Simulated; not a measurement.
# Cs3Bi2: one candidate structure, part 3 of 3

Aim: relax Cs3Bi2 from this start, structure reported for this formula (C2/c, No. 15), and see where it ends.

DFT PBE, scalar-relativistic, plane waves, PAW. The steps go on from the part before.

## 4. Variant: mixing.algorithm msr1, mixing.beta 0.7, mixing.ndim 16, chi_scale 0.3

File input.yaml:

```yaml
crystal:
  lattice:
    - [5.1447711692, -5.3198983739, -0.0112633929]
    - [5.1447711692, 5.3198983739, -0.0112633929]
    - [-2.7393709642, 0.0, 9.9438240156]
  atoms:
    - { symbol: Cs, position: [0.6585466062, 0.7549263065, 0.9784870184] }
    - { symbol: Cs, position: [0.2450736935, 0.3414533938, 0.5215129816] }
    - { symbol: Cs, position: [0.3414533938, 0.2450736935, 0.0215129816] }
    - { symbol: Cs, position: [0.7549263065, 0.6585466062, 0.4784870184] }
    - { symbol: Cs, position: [0.843699026, 0.156300974, 0.75] }
    - { symbol: Cs, position: [0.156300974, 0.843699026, 0.25] }
    - { symbol: Bi, position: [0.3055829899, 0.8822531359, 0.6617543039] }
    - { symbol: Bi, position: [0.1177468641, 0.6944170101, 0.8382456961] }
    - { symbol: Bi, position: [0.6944170101, 0.1177468641, 0.3382456961] }
    - { symbol: Bi, position: [0.8822531359, 0.3055829899, 0.1617543039] }
basis:
  ecutwfc: 420
kpoints:
  mp_grid: { grid: [6, 6, 4] }
hamiltonian:
  xc: pbe
scf:
  occupations: { method: gaussian, width: 0.1 }
  mixing: { algorithm: msr1, beta: 0.7, ndim: 16 }
  initial_density: { chi_scale: 0.3 }
output:
  forces: true
  eigenvalues: true
  stress: true
```

Started as:

```sh
> dft run input.yaml --threads 1 --pin off --max-ram 2560MiB --backend cpu --events-out ev --progress --plain --runs-dir out
```

The log of the run (excerpt; [...] marks lines left out):

```text
Warning: RAYON_NUM_THREADS=1 ignored (pool sized by the plan → 1); use --threads N
[...]
Pseudopotentials: kind: paw
Pseudopotential: Cs, paw, valence charge 9, recommended cutoff 420 eV (normal), Cs.paw
Pseudopotential: Bi, paw, valence charge 15, recommended cutoff 420 eV (normal), Bi.paw
Functional definition: PBE
[...]
Crystal: 10 atoms, lattice volume = 543.990 Å³
[...]
  atom   5  Cs     0.00000000     0.00060885     0.00000000
  atom   6  Cs     0.00000000    -0.00060885    -0.00000000
  atom   7  Bi     0.00377279     0.00327437    -0.00144377
  atom   8  Bi    -0.00377279     0.00327437     0.00144377
[...]
--- Stress (GPa, compression-positive) ---
       -0.002956      -0.000000       0.001297
       -0.000000       0.015794       0.000000
        0.001297       0.000000       0.004615
  P = ⅓ Tr σ = 0.0058 GPa (0.058 kbar)
--- Band table (eV; the first three rows and the last of 47) ---
[...]
```

Run time: 1.8 min. Hardware: 1 thread of Intel Xeon Platinum 8488C (Sapphire Rapids), shared host; peak memory 1.4 GiB.

```csv
run,ending,energy change,pressure (GPa),gap (eV),force (eV/Å),cycles,time
step 3,converged,0,0.0,0.00,0.01,-,7.6 min
variant,converged,0.0 meV/atom,0.0,0.00,0.01,13,1.8 min
```

Same state: the changed mixing and start leaves the energy within 0.5 meV/atom.

## 5. Second relaxation

File input.yaml:

```yaml
crystal:
  lattice:
    - [5.1447711692, -5.3198983739, -0.0112633929]
    - [5.1447711692, 5.3198983739, -0.0112633929]
    - [-2.7393709642, 0.0, 9.9438240156]
  atoms:
    - { symbol: Cs, position: [0.6585466062, 0.7549263065, 0.9784870184] }
    - { symbol: Cs, position: [0.2450736935, 0.3414533938, 0.5215129816] }
    - { symbol: Cs, position: [0.3414533938, 0.2450736935, 0.0215129816] }
    - { symbol: Cs, position: [0.7549263065, 0.6585466062, 0.4784870184] }
    - { symbol: Cs, position: [0.843699026, 0.156300974, 0.75] }
    - { symbol: Cs, position: [0.156300974, 0.843699026, 0.25] }
    - { symbol: Bi, position: [0.3055829899, 0.8822531359, 0.6617543039] }
    - { symbol: Bi, position: [0.1177468641, 0.6944170101, 0.8382456961] }
    - { symbol: Bi, position: [0.6944170101, 0.1177468641, 0.3382456961] }
    - { symbol: Bi, position: [0.8822531359, 0.3055829899, 0.1617543039] }
basis:
  ecutwfc: 420
kpoints:
  mp_grid: { grid: [6, 6, 4] }
hamiltonian:
  xc: pbe
scf:
  occupations: { method: gaussian, width: 0.1 }
output:
  forces: true
  stress: true
  eigenvalues: true
relax:
  adjacent_minimum: "off"
  f_tol: 0.01
  max_steps: 80
  cell: { stress_tol: 0.05 }
```

Started as:

```sh
> dft run input.yaml --threads 1 --pin off --max-ram 2560MiB --backend cpu --events-out ev --progress --plain --runs-dir out
```

The log of the run (excerpt; [...] marks lines left out):

```text
Warning: RAYON_NUM_THREADS=1 ignored (pool sized by the plan → 1); use --threads N
[...]
Pseudopotentials: kind: paw
Pseudopotential: Cs, paw, valence charge 9, recommended cutoff 420 eV (normal), Cs.paw
Pseudopotential: Bi, paw, valence charge 15, recommended cutoff 420 eV (normal), Bi.paw
Functional definition: PBE
[...]
Crystal: 10 atoms, lattice volume = 543.990 Å³
[...]
    - { symbol: Cs, position: [0.843699026, 0.15630097399999993, 0.7499999999999999] }
    - { symbol: Cs, position: [0.15630097399999998, 0.8436990260000001, 0.24999999999999997] }
    - { symbol: Bi, position: [0.3055829899, 0.8822531358999999, 0.6617543039] }
    - { symbol: Bi, position: [0.11774686409999999, 0.6944170101, 0.8382456960999999] }
    - { symbol: Bi, position: [0.6944170101, 0.11774686410000003, 0.3382456961] }
    - { symbol: Bi, position: [0.8822531358999999, 0.30558298990000005, 0.16175430389999998] }
```

Wall time 2.7 min (1 thread of Intel Xeon Platinum 8488C (Sapphire Rapids), shared host); peak memory 1.5 GiB.

Relaxation path:

| step | energy from step 1 (eV/cell) | largest force component (eV/Å) | pressure (GPa) | volume (Å³) |
| --- | --- | --- | --- | --- |
| 1 | 0.0000 | 0.0041 | 0.01 | 543.99 |
| 2 | 0.0000 | 0.0041 | 0.01 | 543.99 |

Step 1 is the start. Step 2 repeats the geometry before it on a plane-wave basis chosen anew for that cell, so its energy need not be comparable with the rows above.

Lengths and angles in the start's conventional setting:

|  | before | after | change |
| --- | --- | --- | --- |
| a (Å) | 10.290 | 10.290 | 0.0 % |
| b (Å) | 10.640 | 10.640 | 0.0 % |
| c (Å) | 10.314 | 10.314 | 0.0 % |
| volume (Å³/atom) | 54.40 | 54.40 | 0.0 % |
| shortest distance (Å) | 2.989 | 2.989 | 0.0 % |
| space group (0.01 Å) | C2/c | C2/c | same |

The run keeps the 4 symmetry operations of the start, so it could not have lowered the symmetry.

## 6. A run with other settings

Edit input.yaml of step 5 so:

```diff
@@ -18,2 +18,3 @@
   ecutwfc: 420
+  ecutrho_ratio: 2
 kpoints:
@@ -24,10 +25,6 @@
   occupations: { method: gaussian, width: 0.1 }
+  max_iter: 100
 output:
   forces: true
+  eigenvalues: true
   stress: true
-  eigenvalues: true
-relax:
-  adjacent_minimum: "off"
-  f_tol: 0.01
-  max_steps: 80
-  cell: { stress_tol: 0.05 }
```

Started as:

```sh
> dft run input.yaml --threads 1 --pin off --max-ram 2560MiB --backend cpu --events-out ev --progress --plain --runs-dir out
```

The log of the run (excerpt; [...] marks lines left out):

```text
Warning: basis.ecutrho_ratio = 2 (ecutrho = 840 eV) is below the records' recommended 1680 eV
settings of this run that can trade accuracy for cost: basis.ecutrho_ratio < 4. Do not mix this run's numbers with those of runs without the same settings; the input reference describes each key
Warning: RAYON_NUM_THREADS=1 ignored (pool sized by the plan → 1); use --threads N
[...]
Pseudopotentials: kind: paw
Pseudopotential: Cs, paw, valence charge 9, recommended cutoff 420 eV (normal), Cs.paw
[...]
  atom   7  Bi     0.00358783     0.00376764    -0.00168711
  atom   8  Bi    -0.00358783     0.00376764     0.00168711
[...]
--- Stress (GPa, compression-positive) ---
        0.008078      -0.000000       0.001091
       -0.000000       0.026597       0.000000
        0.001091       0.000000       0.015513
  P = ⅓ Tr σ = 0.0167 GPa (0.167 kbar)
--- Band table (eV; the first three rows and the last of 47) ---
[...]
settings of this run that can trade accuracy for cost: basis.ecutrho_ratio < 4. Do not mix this run's numbers with those of runs without the same settings; the input reference describes each key
```

Run time: 1.9 min. Hardware: 1 thread of Intel Xeon Platinum 8488C (Sapphire Rapids), shared host; peak memory 1.5 GiB.

## 7. Checking the result

This run ends as converged, with warnings (cutoff below recommended). Its log warns: «basis.ecutrho_ratio = 2 (ecutrho = 840 eV) is below the records' recommended 1680 eV»

In the input, basis.ecutrho_ratio is 2. The risk: density grid too coarse. No harm here: the energy lies within 1 meV an atom of the sound run's.

To undo it: delete basis.ecutrho_ratio (the default then holds).

```csv
run,ending,energy change,pressure (GPa),gap (eV),force (eV/Å),cycles,time
step 5,converged,0,0.0,0.00,0.01,-,2.7 min
altered,converged,-0.5 meV/atom,0.0,0.00,0.01,8,1.9 min
```

Changing the numerical grids hardly moves the energy: -0.5 meV/atom.

## 8. Results

This closing draws on all 3 parts. Changes of volume or cell count from the first structure of part 1.

Formation energies count from the elements, computed with the same settings in runs not shown here.

| quantity | value |
| --- | --- |
| cell (conventional) | a = 10.290 Å, b = 10.640 Å, c = 10.314 Å, α = 90.00°, β = 105.53°, γ = 90.00° |
| space group | C2/c (No. 15) |
| volume | 54.40 Å³/atom |
| gap on the mesh | none (metal) |
| formation energy from the elements | -0.360 eV/atom |

In words: The space group stayed C2/c, and from the first guess the volume went from 50.91 to 54.40 Å³/atom. With -0.36 eV/atom it lies under the elements, which doesn't yet make it stable against other compounds of them. The runs treat Bi without spin-orbit coupling.
